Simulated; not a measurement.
# NaSe+ (triplet): one geometry, many settings at distance Se1–Na2 = 5.545 Å, part 2 of 2

Gaussian basis; the settings change from run to run. Earlier steps stand in the parts before.

## 8. CCSD on UHF/aug-cc-pVDZ

Contents of in.yaml:

```yaml
crystal:
  periodic: [false, false, false]
  atoms:
    - {symbol: Se, position_ang: [0.000000, 0.000000, 0.000000]}
    - {symbol: Na, position_ang: [0.000000, 0.000000, 5.545000]}
basis:
  gaussian: {orbitals: aug-cc-pVDZ, fitting: {mean_field: def2-universal-jkfit}}
total_charge: 1
magnetization: {spin_polarized: true, initial_magnetization: 2}
correlation: {method: ccsd, electrons: outside_noble_gas}
```

Command:

```sh
$ dft run in.yaml --threads 1 --pin off --events-out ev --progress --plain --max-ram 2393MiB
```

Output:

```text
Functional definition: HF
  name "HF"
  cite "Fock, Z. Phys. 61, 126 (1930) doi:10.1007/BF01340294"
  parent pbe
  exchange = exact_x
  correlation = 0
378 factors; integrals over basis functions are off by at most 3.3e-1 eV
mean field evaluation 1: about -69700.6791 eV, gradient 9.8e0 eV
mean field evaluation 2: about -69701.2430 eV, gradient 2.9e0 eV
mean field evaluation 4: about -69701.2741 eV, gradient 1.6e-1 eV
mean field evaluation 8: about -69701.2432 eV, gradient 2.9e0 eV
mean field evaluation 16: about -69701.1627 eV, gradient 6.7e-7 eV
mean field evaluation 32: about -69701.2618 eV, gradient 4.5e-1 eV
mean field evaluation 64: about -69701.1616 eV, gradient 2.2e-1 eV
mean field evaluation 96: about -69697.7022 eV, gradient 6.6e-4 eV
mean field evaluation 128: about -69696.7038 eV, gradient 4.0e-3 eV
mean field evaluation 160: about -69697.7022 eV, gradient 1.0e-3 eV
mean field -69701.27461482 eV, -2561.4745968739 hartree, gradient 1.1e-6 eV, S^2 2.008905; 8 other end points of the search recorded, 0 dependent functions left out
determinant -69701.27461482 eV, -2561.4745968739 hartree, with singles and doubles -69703.78814386 eV, -2561.5669673623 hartree
determinant -69701.16267812 eV, -2561.4704832761 hartree, with singles and doubles -69703.67775453 eV, -2561.5629106294 hartree
determinant -69701.27461482 eV, -2561.4745968739 hartree, with singles and doubles -69703.79341997 eV, -2561.5671612556 hartree
determinant -69701.16267812 eV, -2561.4704832761 hartree, with singles and doubles -69703.68268249 eV, -2561.5630917286 hartree
19 core orbitals not correlated: weight in the atoms' cores, before any rotation towards them, 1.000 or more for the frozen orbitals, at most 0.000 for the correlated occupied ones
reference -69701.27461482 eV, -2561.4745968739 hartree; 4, 2 occupied and 40, 42 virtual orbitals, 378 factors
second order -2.06466563 eV of doubles, -0.00000000 eV of singles
cycle   1  -2.51880539 eV  change   -2.5e-7 eV  update   2.5e-6
Total energy: -69703.79342021 eV, -2561.5671612647 hartree
```

It took 5.5 s on 1 thread of Arm Neoverse V1, shared host.

From the report: ⟨S²⟩ of the determinant 2.009 (pure triplet: 2.00); correlation -2.5188 eV; T1 0.009; largest double amplitude 0.04.

## 9. BCCD on UHF/cc-pVDZ

Contents of in.yaml:

```yaml
crystal:
  periodic: [false, false, false]
  atoms:
    - {symbol: Se, position_ang: [0.000000, 0.000000, 0.000000]}
    - {symbol: Na, position_ang: [0.000000, 0.000000, 5.545000]}
basis:
  gaussian: {orbitals: cc-pVDZ}
total_charge: 1
magnetization: {spin_polarized: true, initial_magnetization: 2}
correlation: {method: bccd, electrons: outside_noble_gas}
accuracy: high
```

The command is unchanged.

Output:

```text
Functional definition: HF
  name "HF"
  cite "Fock, Z. Phys. 61, 126 (1930) doi:10.1007/BF01340294"
  parent pbe
  exchange = exact_x
  correlation = 0
785 factors; integrals over basis functions are off by at most 4.6e-9 eV
mean field evaluation 1: about -69700.6542 eV, gradient 9.4e0 eV
mean field evaluation 2: about -69700.6637 eV, gradient 9.4e0 eV
mean field evaluation 4: about -69701.2039 eV, gradient 5.7e-1 eV
mean field evaluation 8: about -69701.2083 eV, gradient 1.5e-3 eV
mean field evaluation 16: about -69701.1771 eV, gradient 2.6e0 eV
mean field evaluation 32: about -69701.0999 eV, gradient 5.0e-1 eV
mean field evaluation 64: about -69701.1574 eV, gradient 5.4e-1 eV
mean field evaluation 96: about -69701.0920 eV, gradient 9.7e-3 eV
mean field evaluation 128: about -69701.0920 eV, gradient 3.6e-2 eV
mean field evaluation 160: about -69697.6362 eV, gradient 8.1e-3 eV
mean field evaluation 192: about -69696.5998 eV, gradient 1.8e0 eV
mean field evaluation 224: about -69701.0920 eV, gradient 1.2e-4 eV
mean field evaluation 256: about -69697.6362 eV, gradient 2.0e-4 eV
mean field -69701.20834312 eV, -2561.4721614337 hartree, gradient 1.9e-8 eV, S^2 2.006986; 9 other end points of the search recorded, 0 dependent functions left out
determinant -69701.20834312 eV, -2561.4721614337 hartree, with singles and doubles -69703.57947750 eV, -2561.5592990150 hartree
determinant -69701.09199430 eV, -2561.4678856935 hartree, with singles and doubles -69703.46540621 eV, -2561.5551069723 hartree
determinant -69701.20834312 eV, -2561.4721614337 hartree, with singles and doubles -69703.58058442 eV, -2561.5593396936 hartree
determinant -69701.09199430 eV, -2561.4678856935 hartree, with singles and doubles -69703.46596846 eV, -2561.5551276349 hartree
19 core orbitals not correlated: weight in the atoms' cores, before any rotation towards them, 1.000 or more for the frozen orbitals, at most 0.000 for the correlated occupied ones
reference -69701.20834312 eV, -2561.4721614337 hartree; 4, 2 occupied and 22, 24 virtual orbitals, 785 factors
second order -1.94461131 eV of doubles, -0.00000000 eV of singles
cycle   1  -2.37145279 eV  change    7.9e-4 eV  update   5.6e-4
cycle   2  -2.37132534 eV  change    1.3e-4 eV  update   1.5e-4
cycle   3  -2.37139540 eV  change   -7.0e-5 eV  update   4.5e-5
cycle   4  -2.37140478 eV  change   -9.4e-6 eV  update   1.2e-5
cycle   5  -2.37140140 eV  change    3.4e-6 eV  update   5.8e-6
cycle   6  -2.37140016 eV  change    1.2e-6 eV  update   3.1e-6
cycle   7  -2.37140112 eV  change   -9.7e-7 eV  update   1.4e-6
cycle   8  -2.37140144 eV  change   -3.1e-7 eV  update   6.3e-7
cycle   9  -2.37140147 eV  change   -3.5e-8 eV  update   2.7e-7
cycle  10  -2.37140143 eV  change    4.0e-8 eV  update   8.7e-8
cycle  11  -2.37140143 eV  change    1.5e-9 eV  update   3.0e-8
cycle  12  -2.37140141 eV  change    1.9e-8 eV  update   1.2e-8
cycle  13  -2.37140135 eV  change    6.4e-8 eV  update   3.0e-8
cycle  14  -2.37140133 eV  change    1.7e-8 eV  update   1.0e-8
cycle  15  -2.37140133 eV  change   5.4e-10 eV  update   2.4e-9
cycle  16  -2.37140133 eV  change   1.7e-10 eV  update   1.1e-9
cycle  17  -2.37140133 eV  change   2.9e-10 eV  update  5.2e-10
Total energy: -69703.57974445 eV, -2561.5593088252 hartree
```

It took 5 s on 1 thread of Arm Neoverse V1, shared host.

From the report: ⟨S²⟩ of the determinant 2.007 (pure triplet: 2.00); correlation -2.3714 eV; largest double amplitude 0.05.

## 10. CCSD on UHF/def2-SVP

Contents of in.yaml:

```yaml
crystal:
  periodic: [false, false, false]
  atoms:
    - {symbol: Se, position_ang: [0.000000, 0.000000, 0.000000]}
    - {symbol: Na, position_ang: [0.000000, 0.000000, 5.545000]}
basis:
  gaussian: {orbitals: def2-SVP}
total_charge: 1
magnetization: {spin_polarized: true, initial_magnetization: 2}
correlation: {method: ccsd, electrons: all}
scf: {lower_state_search: off}
```

Same command.

Output:

```text
Functional definition: HF
  name "HF"
  cite "Fock, Z. Phys. 61, 126 (1930) doi:10.1007/BF01340294"
  parent pbe
  exchange = exact_x
  correlation = 0
these checks for a lower state are left out or cut short: stability, starts, cluster_reference, orbital_swaps, neighbouring_geometries, increment
442 factors; integrals over basis functions are off by at most 1.9e-4 eV
mean field evaluation 1: about -69691.7963 eV, gradient 1.1e1 eV
mean field evaluation 2: about -69691.7983 eV, gradient 1.1e1 eV
mean field evaluation 4: about -69692.3545 eV, gradient 7.3e-1 eV
mean field evaluation 8: about -69692.3612 eV, gradient 1.1e-3 eV
mean field -69692.36116784 eV, -2561.1470337391 hartree, gradient 4.3e-6 eV, S^2 2.007337; 0 other end points of the search recorded, 0 dependent functions left out
reference -69692.36116784 eV, -2561.1470337391 hartree; 23, 21 occupied and 24, 26 virtual orbitals, 442 factors
second order -6.09972303 eV of doubles, -0.00000000 eV of singles
cycle   1  -5.98280066 eV  change    1.2e-1 eV  update   4.5e-2
cycle   2  -6.15880802 eV  change   -1.8e-1 eV  update   1.3e-2
cycle   3  -6.16424395 eV  change   -5.4e-3 eV  update   4.6e-3
cycle   4  -6.16432711 eV  change   -8.3e-5 eV  update   1.0e-3
cycle   5  -6.16467027 eV  change   -3.4e-4 eV  update   4.9e-4
cycle   6  -6.16477270 eV  change   -1.0e-4 eV  update   2.9e-4
cycle   7  -6.16465090 eV  change    1.2e-4 eV  update   1.2e-4
cycle   8  -6.16464465 eV  change    6.3e-6 eV  update   5.0e-5
Total energy: -69698.52581249 eV, -2561.3735802514 hartree
Checks for a lower state left out: stability, starts, cluster_reference, orbital_swaps, neighbouring_geometries, increment
```

Wall time 1.9 s (1 thread of Arm Neoverse V1, shared host).

From the report: ⟨S²⟩ of the determinant 2.007 (pure triplet: 2.00); correlation -6.1646 eV; T1 0.003; largest double amplitude 0.05.

## 11. All runs side by side

```
                                    level         correlated  functions  energy (eV)   time
                 CCSDT on ROHF/def2-mTZVP  outside noble gas         50  -69704.5320  3.9 s
                    BCCD(T) on UHF/STO-3G            valence         27  -68936.0847  1.1 s
                 CCSD(T) on UHF/def2-TZVP  outside noble gas         80  -69705.3329   12 s
                  CCSD(T) on ROHF/cc-pVDZ  outside noble gas         45  -69703.5970  4.7 s
                 BCCD(T) on ROHF/def2-SVP            valence         47  -69697.8046  8.5 s
CCSDT on ROHF/def2-mTZVP (relativity set)  outside noble gas         50  -70307.9587    6 s
                  CCSD on UHF/aug-cc-pVDZ  outside noble gas         63  -69703.7934  5.5 s
                      BCCD on UHF/cc-pVDZ  outside noble gas         45  -69703.5797    5 s
                     CCSD on UHF/def2-SVP                all         47  -69698.5258  1.9 s
```

## 12. Results

The summary covers parts 1 to 2.

| quantity | value |
| --- | --- |
| runs | 9 |
| quickest | BCCD(T) on UHF/STO-3G, 1.1 s |
| slowest | CCSD(T) on UHF/def2-TZVP, 12 s |

What this shows: Total energies in different bases, with other cores or another treatment of relativity can't be set against each other. CCSD(T) on UHF/def2-TZVP took 11 times as long as BCCD(T) on UHF/STO-3G; the jobs differ in more than the method.
